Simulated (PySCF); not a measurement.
# Fm⁷⁰⁺, Fm⁷¹⁺: ionisation energy in even-tempered 17s11p7d4f4g, part 2 of 2

Wanted: the ionisation energy of fermium, up a ladder of methods.

PySCF 2.14.0; even-tempered 17s11p7d4f4g, no relativity, point nucleus. The scripts are equivalent inputs of a driver's runs. The steps go on from the part before.

## Step 3: Fm⁷¹⁺, method by method

**UHF**

input.py reads:

```python
from pyscf import gto, scf, dft, mp, cc
mol = gto.M(atom="Fm 0 0 0", charge=71, spin=1, symmetry="D2h",
            basis=gto.etbs([(0, 17, 13, 2.5), (1, 11, 17, 2.5), (2, 7, 30, 2.5), (3, 4, 73, 2.7), (4, 4, 110, 2.7)]))
mf = scf.UHF(mol)
mf.irrep_nelec = {'Ag': (6, 5), 'B1g': (1, 1), 'B2g': (1, 1), 'B3g': (1, 1), 'B1u': (2, 2), 'B2u': (2, 2), 'B3u': (2, 2)}
mf.kernel()
```

The program printed:

```text
damping factor = 0
level_shift factor = 0
DIIS = <class 'pyscf.scf.diis.CDIIS'>
diis_start_cycle = 1
diis_space = 10
diis_damp = 0
SCF conv_tol = 1e-09
SCF conv_tol_grad = None
number electrons alpha = 15  beta = 14
cycle= 1 E= -26597.6468024434  delta_E= -3.27e-11  |g|= 5.64e-07  |ddm|= 7.87e-07
converged SCF energy = -26597.6468024434  <S^2> = 0.75000125  2S+1 = 2.0000013
```

It used 9.9 s of CPU time after the integrals (shared host).

Orbital energies by shell (radii are means over both spins):

| shell | electrons | mean orbital energy (eV) | spread (eV) | rms radius (bohr) |
| --- | --- | --- | --- | --- |
| 1s α | 1 | -124966.1 | 0 | 0.0175 |
| 1s β | 1 | -124961.8 | 0 | 0.0175 |
| 2s α | 1 | -26048.2 | 0 | 0.0680 |
| 2s β | 1 | -26043.4 | 0 | 0.0680 |
| 2p α | 3 | -25412.1 | 0 | 0.0582 |
| 2p β | 3 | -25409.9 | 0 | 0.0582 |
| 3s α | 1 | -9967.1 | 0 | 0.162 |
| 3s β | 1 | -9959.2 | 0 | 0.162 |
| 3p α | 3 | -9664.9 | 0 | 0.154 |
| 3p β | 3 | -9661.4 | 0 | 0.154 |
| 3d α | 5 | -9131.7 | 0 | 0.133 |
| 3d β | 5 | -9129.8 | 0 | 0.133 |
| 4s α | 1 | -5148.5 | 0 | 0.312 |

⟨S²⟩ = 0.750, ⟨L²⟩ = 0.00.

A non-relativistic calculation at this Z misses sizeable relativistic shifts. The p, d and f levels are scalar averages; spin-orbit coupling splits them strongly at this Z.

**LDA**

input.py, as changed from the run before:

```diff
@@ -3,3 +3,3 @@
             basis=gto.etbs([(0, 17, 13, 2.5), (1, 11, 17, 2.5), (2, 7, 30, 2.5), (3, 4, 73, 2.7), (4, 4, 110, 2.7)]))
-mf = scf.UHF(mol)
+mf = dft.UKS(mol, xc="LDA,VWN")
 mf.irrep_nelec = {'Ag': (6, 5), 'B1g': (1, 1), 'B2g': (1, 1), 'B3g': (1, 1), 'B1u': (2, 2), 'B2u': (2, 2), 'B3u': (2, 2)}
```

The program printed:

```text
damping factor = 0
level_shift factor = 0
DIIS = <class 'pyscf.scf.diis.CDIIS'>
diis_start_cycle = 1
diis_space = 10
diis_damp = 0
SCF conv_tol = 1e-09
SCF conv_tol_grad = None
number electrons alpha = 15  beta = 14
XC functionals = LDA,VWN
    P. A. M. Dirac.,  Math. Proc. Cambridge Philos. Soc. 26, 376 (1930)
    F. Bloch.,  Z. Phys. 57, 545 (1929)
    S. H. Vosko, L. Wilk, and M. Nusair.,  Can. J. Phys. 58, 1200 (1980)
cycle= 1 E= -26585.4742052115  delta_E= -0.0194  |g|= 0.0645  |ddm|= 0.0579
cycle= 2 E= -26585.4742140603  delta_E= -8.85e-06  |g|= 0.00724  |ddm|= 0.0023
cycle= 3 E= -26585.4742142176  delta_E= -1.57e-07  |g|= 0.000237  |ddm|= 0.0002
cycle= 4 E= -26585.4742142177  delta_E= -1.78e-10  |g|= 4.26e-07  |ddm|= 5.81e-06
converged SCF energy = -26585.4742142177  <S^2> = 0.7500016  2S+1 = 2.0000016
```

It used 1.4 s of CPU time after the integrals (shared host).

**PBE**

input.py reads:

```python
from pyscf import gto, scf, dft, mp, cc
mol = gto.M(atom="Fm 0 0 0", charge=71, spin=1, symmetry="D2h",
            basis=gto.etbs([(0, 17, 13, 2.5), (1, 11, 17, 2.5), (2, 7, 30, 2.5), (3, 4, 73, 2.7), (4, 4, 110, 2.7)]))
mf = dft.UKS(mol, xc="PBE")
mf.irrep_nelec = {'Ag': (6, 5), 'B1g': (1, 1), 'B2g': (1, 1), 'B3g': (1, 1), 'B1u': (2, 2), 'B2u': (2, 2), 'B3u': (2, 2)}
mf.kernel()
```

The program printed:

```text
damping factor = 0
level_shift factor = 0
DIIS = <class 'pyscf.scf.diis.CDIIS'>
diis_start_cycle = 1
diis_space = 10
diis_damp = 0
SCF conv_tol = 1e-09
SCF conv_tol_grad = None
number electrons alpha = 15  beta = 14
XC functionals = PBE
    J. P. Perdew, K. Burke, and M. Ernzerhof.,  Phys. Rev. Lett. 77, 3865 (1996)
    J. P. Perdew, K. Burke, and M. Ernzerhof.,  Phys. Rev. Lett. 78, 1396 (1997)
    J. P. Perdew, K. Burke, and M. Ernzerhof.,  Phys. Rev. Lett. 77, 3865 (1996)
    J. P. Perdew, K. Burke, and M. Ernzerhof.,  Phys. Rev. Lett. 78, 1396 (1997)
cycle= 1 E= -26597.4047360447  delta_E= -0.0112  |g|= 0.0149  |ddm|= 0.0606
cycle= 2 E= -26597.40473664  delta_E= -5.95e-07  |g|= 0.00138  |ddm|= 0.000831
cycle= 3 E= -26597.4047366468  delta_E= -6.79e-09  |g|= 0.00012  |ddm|= 4.74e-05
cycle= 4 E= -26597.4047366468  delta_E= 7.28e-12  |g|= 7.65e-07  |ddm|= 2.86e-06
converged SCF energy = -26597.4047366468  <S^2> = 0.75000089  2S+1 = 2.0000009
```

CPU time 1.9 s on a shared host, the integrals not counted.

**PBE0**

input.py reads:

```python
from pyscf import gto, scf, dft, mp, cc
mol = gto.M(atom="Fm 0 0 0", charge=71, spin=1, symmetry="D2h",
            basis=gto.etbs([(0, 17, 13, 2.5), (1, 11, 17, 2.5), (2, 7, 30, 2.5), (3, 4, 73, 2.7), (4, 4, 110, 2.7)]))
mf = dft.UKS(mol, xc="PBE0")
mf.irrep_nelec = {'Ag': (6, 5), 'B1g': (1, 1), 'B2g': (1, 1), 'B3g': (1, 1), 'B1u': (2, 2), 'B2u': (2, 2), 'B3u': (2, 2)}
mf.kernel()
```

The program printed:

```text
damping factor = 0
level_shift factor = 0
DIIS = <class 'pyscf.scf.diis.CDIIS'>
diis_start_cycle = 1
diis_space = 10
diis_damp = 0
SCF conv_tol = 1e-09
SCF conv_tol_grad = None
number electrons alpha = 15  beta = 14
XC functionals = PBE0
    C. Adamo and V. Barone.,  J. Chem. Phys. 110, 6158 (1999)
    M. Ernzerhof and G. E. Scuseria.,  J. Chem. Phys. 110, 5029 (1999)
cycle= 1 E= -26597.8912740561  delta_E= -0.00619  |g|= 0.0125  |ddm|= 0.0463
cycle= 2 E= -26597.8912743818  delta_E= -3.26e-07  |g|= 0.000748  |ddm|= 0.000733
cycle= 3 E= -26597.8912743837  delta_E= -1.93e-09  |g|= 8.32e-05  |ddm|= 2.24e-05
cycle= 4 E= -26597.8912743838  delta_E= -8e-11  |g|= 5.27e-07  |ddm|= 2.21e-06
converged SCF energy = -26597.8912743838  <S^2> = 0.75000067  2S+1 = 2.0000007
```

It used 4.8 s of CPU time after the integrals (shared host).

**r2SCAN**

input.py reads:

```python
from pyscf import gto, scf, dft, mp, cc
mol = gto.M(atom="Fm 0 0 0", charge=71, spin=1, symmetry="D2h",
            basis=gto.etbs([(0, 17, 13, 2.5), (1, 11, 17, 2.5), (2, 7, 30, 2.5), (3, 4, 73, 2.7), (4, 4, 110, 2.7)]))
mf = dft.UKS(mol, xc="R2SCAN")
mf.irrep_nelec = {'Ag': (6, 5), 'B1g': (1, 1), 'B2g': (1, 1), 'B3g': (1, 1), 'B1u': (2, 2), 'B2u': (2, 2), 'B3u': (2, 2)}
mf.kernel()
```

The program printed:

```text
damping factor = 0
level_shift factor = 0
DIIS = <class 'pyscf.scf.diis.CDIIS'>
diis_start_cycle = 1
diis_space = 10
diis_damp = 0
SCF conv_tol = 1e-09
SCF conv_tol_grad = None
number electrons alpha = 15  beta = 14
XC functionals = R2SCAN
    J. W. Furness, A. D. Kaplan, J. Ning, J. P. Perdew, and J. Sun.,  J. Phys. Chem. Lett. 11, 8208-8215 (2020)
    J. W. Furness, A. D. Kaplan, J. Ning, J. P. Perdew, and J. Sun.,  J. Phys. Chem. Lett. 11, 9248-9248 (2020)
    J. W. Furness, A. D. Kaplan, J. Ning, J. P. Perdew, and J. Sun.,  J. Phys. Chem. Lett. 11, 8208-8215 (2020)
    J. W. Furness, A. D. Kaplan, J. Ning, J. P. Perdew, and J. Sun.,  J. Phys. Chem. Lett. 11, 9248-9248 (2020)
cycle= 1 E= -26598.5940036747  delta_E= -0.00557  |g|= 0.0186  |ddm|= 0.0274
cycle= 2 E= -26598.5940047573  delta_E= -1.08e-06  |g|= 0.00211  |ddm|= 0.000918
cycle= 3 E= -26598.5940047723  delta_E= -1.5e-08  |g|= 9.78e-05  |ddm|= 6.35e-05
cycle= 4 E= -26598.5940047722  delta_E= 6.18e-11  |g|= 6.15e-07  |ddm|= 2.23e-06
converged SCF energy = -26598.5940047722  <S^2> = 0.75000219  2S+1 = 2.0000022
```

It used 4.8 s of CPU time after the integrals (shared host).

**r2SCANh**

input.py reads:

```python
from pyscf import gto, scf, dft, mp, cc
mol = gto.M(atom="Fm 0 0 0", charge=71, spin=1, symmetry="D2h",
            basis=gto.etbs([(0, 17, 13, 2.5), (1, 11, 17, 2.5), (2, 7, 30, 2.5), (3, 4, 73, 2.7), (4, 4, 110, 2.7)]))
mf = dft.UKS(mol, xc="HYB_MGGA_XC_R2SCANH")
mf.irrep_nelec = {'Ag': (6, 5), 'B1g': (1, 1), 'B2g': (1, 1), 'B3g': (1, 1), 'B1u': (2, 2), 'B2u': (2, 2), 'B3u': (2, 2)}
mf.kernel()
```

The program printed:

```text
damping factor = 0
level_shift factor = 0
DIIS = <class 'pyscf.scf.diis.CDIIS'>
diis_start_cycle = 1
diis_space = 10
diis_damp = 0
SCF conv_tol = 1e-09
SCF conv_tol_grad = None
number electrons alpha = 15  beta = 14
XC functionals = HYB_MGGA_XC_R2SCANH
    M. Bursch, H. Neugebauer, S. Ehlert, and S. Grimme.,  J. Chem. Phys. 156, 134105 (2022)
cycle= 1 E= -26598.6720666328  delta_E= -0.00451  |g|= 0.0163  |ddm|= 0.0248
cycle= 2 E= -26598.6720674504  delta_E= -8.18e-07  |g|= 0.00176  |ddm|= 0.000808
cycle= 3 E= -26598.6720674607  delta_E= -1.03e-08  |g|= 8.74e-05  |ddm|= 5.18e-05
cycle= 4 E= -26598.6720674607  delta_E= -2.18e-11  |g|= 5.63e-07  |ddm|= 2.1e-06
converged SCF energy = -26598.6720674607  <S^2> = 0.75000199  2S+1 = 2.000002
```

CPU time 7.8 s on a shared host, the integrals not counted.

**BP86**

input.py reads:

```python
from pyscf import gto, scf, dft, mp, cc
mol = gto.M(atom="Fm 0 0 0", charge=71, spin=1, symmetry="D2h",
            basis=gto.etbs([(0, 17, 13, 2.5), (1, 11, 17, 2.5), (2, 7, 30, 2.5), (3, 4, 73, 2.7), (4, 4, 110, 2.7)]))
mf = dft.UKS(mol, xc="B88,P86")
mf.irrep_nelec = {'Ag': (6, 5), 'B1g': (1, 1), 'B2g': (1, 1), 'B3g': (1, 1), 'B1u': (2, 2), 'B2u': (2, 2), 'B3u': (2, 2)}
mf.kernel()
```

The program printed:

```text
damping factor = 0
level_shift factor = 0
DIIS = <class 'pyscf.scf.diis.CDIIS'>
diis_start_cycle = 1
diis_space = 10
diis_damp = 0
SCF conv_tol = 1e-09
SCF conv_tol_grad = None
number electrons alpha = 15  beta = 14
XC functionals = B88,P86
    A. D. Becke.,  Phys. Rev. A 38, 3098 (1988)
    J. P. Perdew.,  Phys. Rev. B 33, 8822 (1986)
cycle= 1 E= -26599.6265964005  delta_E= -0.011  |g|= 0.0161  |ddm|= 0.063
cycle= 2 E= -26599.6265966789  delta_E= -2.78e-07  |g|= 0.000528  |ddm|= 0.000563
cycle= 3 E= -26599.6265966791  delta_E= -2.87e-10  |g|= 2.39e-05  |ddm|= 3.03e-06
converged SCF energy = -26599.6265966791  <S^2> = 0.7500013  2S+1 = 2.0000013
```

CPU time 1.5 s on a shared host, the integrals not counted.

**MP2 (outer shells)**

input.py reads:

```python
from pyscf import gto, scf, dft, mp, cc
mol = gto.M(atom="Fm 0 0 0", charge=71, spin=1, symmetry="D2h",
            basis=gto.etbs([(0, 17, 13, 2.5), (1, 11, 17, 2.5), (2, 7, 30, 2.5), (3, 4, 73, 2.7), (4, 4, 110, 2.7)]))
mf = scf.UHF(mol)
mf.irrep_nelec = {'Ag': (6, 5), 'B1g': (1, 1), 'B2g': (1, 1), 'B3g': (1, 1), 'B1u': (2, 2), 'B2u': (2, 2), 'B3u': (2, 2)}
mf.kernel()
mp.UMP2(mf, frozen=5).kernel()
```

No log was kept for this step.

CPU time 4.7 s on a shared host, the integrals not counted.

With 19 electrons correlated, the MP2 correlation energy is -0.84982 hartree (-0.29682 same spin, -0.55299 opposite spin); the SCS form gives -0.76253. Largest pairs of shells: 3d-3d -0.4154, 3p-3d -0.2297, 3p-3p -0.0641, 3s-3d -0.0482, 3d-4s -0.0418.

Radial density 4πr²ρ of Fm⁷¹⁺ at UHF:

| r (bohr) | density | spin density |
| --- | --- | --- |
| 0.000233 | 0.470 | 0.002 |
| 0.000392 | 1.29 | 0.006 |
| 0.000659 | 3.46 | 0.015 |
| 0.00111 | 8.94 | 0.040 |
| 0.00186 | 21.7 | 0.095 |
| 0.00314 | 47.7 | 0.205 |
| 0.00527 | 88.4 | 0.354 |
| 0.00887 | 125 | 0.385 |
| 0.0149 | 124 | 0.101 |
| 0.0251 | 127 | 0.198 |
| 0.0422 | 179 | 1.041 |
| 0.0710 | 149 | -0.007 |
| 0.119 | 157 | 2.132 |
| 0.201 | 51.6 | 0.784 |
| 0.338 | 5.03 | 4.298 |
| 0.568 | 0.0749 | 0.075 |

## Step 4: How the shells move

Highest occupied Hartree-Fock shell of each state: Fm⁷⁰⁺ 4s at -5066.1 eV; Fm⁷¹⁺ 4s α at -5148.5 eV.

## Step 5: The energy differences

Ionisation energy: Fm⁷⁰⁺ [Ar] 3d10 4s2 (1S) → Fm⁷¹⁺ [Ar] 3d10 4s1 (2S).

| method | value (eV) | less the reference (eV) | CPU time, both states (s) |
| --- | --- | --- | --- |
| UHF | 5066.0 | -694.0 | 30 |
| LDA | 5075.2 | -684.8 | 2.9 |
| PBE | 5076.6 | -683.4 | 3.8 |
| PBE0 | 5074.2 | -685.8 | 9.6 |
| r2SCAN | 5068.1 | -691.9 | 9.7 |
| r2SCANh | 5068.0 | -692.0 | 16 |
| BP86 | 5075.2 | -684.8 | 3.1 |
| MP2 (outer shells) | 5070.2 | -689.8 | 40 |
| SCS-MP2 (outer shells) | 5070.5 | -689.5 | 40 |

Reference: 5760 ± 60 eV (theoretical estimate listed by NIST; NIST Atomic Spectra Database, ionization energies). The calculation is non-relativistic, so it cannot be held against the reference.

Times are CPU seconds on a shared host without the integrals; correlated rows include their Hartree-Fock run, whose time holds the symmetry-adapted start and any spin-orbit constants, while functionals begin from orbitals already made.

## Step 6: Summary of results

The summary covers parts 1 to 2.

```
                quantity                                                          value
ionisation energy, Fm⁷⁰⁺  UHF 5066.0, MP2 (outer shells) 5070.2 eV; reference 5760 ± 60
```

**Reading.** The methods span 10.670 eV, from UHF (5066.0) to PBE (5076.6). The reference is uncertain or not like for like (spin-orbit coupling or other relativistic terms), so no ranking of close methods is drawn. All values hold for this basis alone; no basis-set limit was taken.
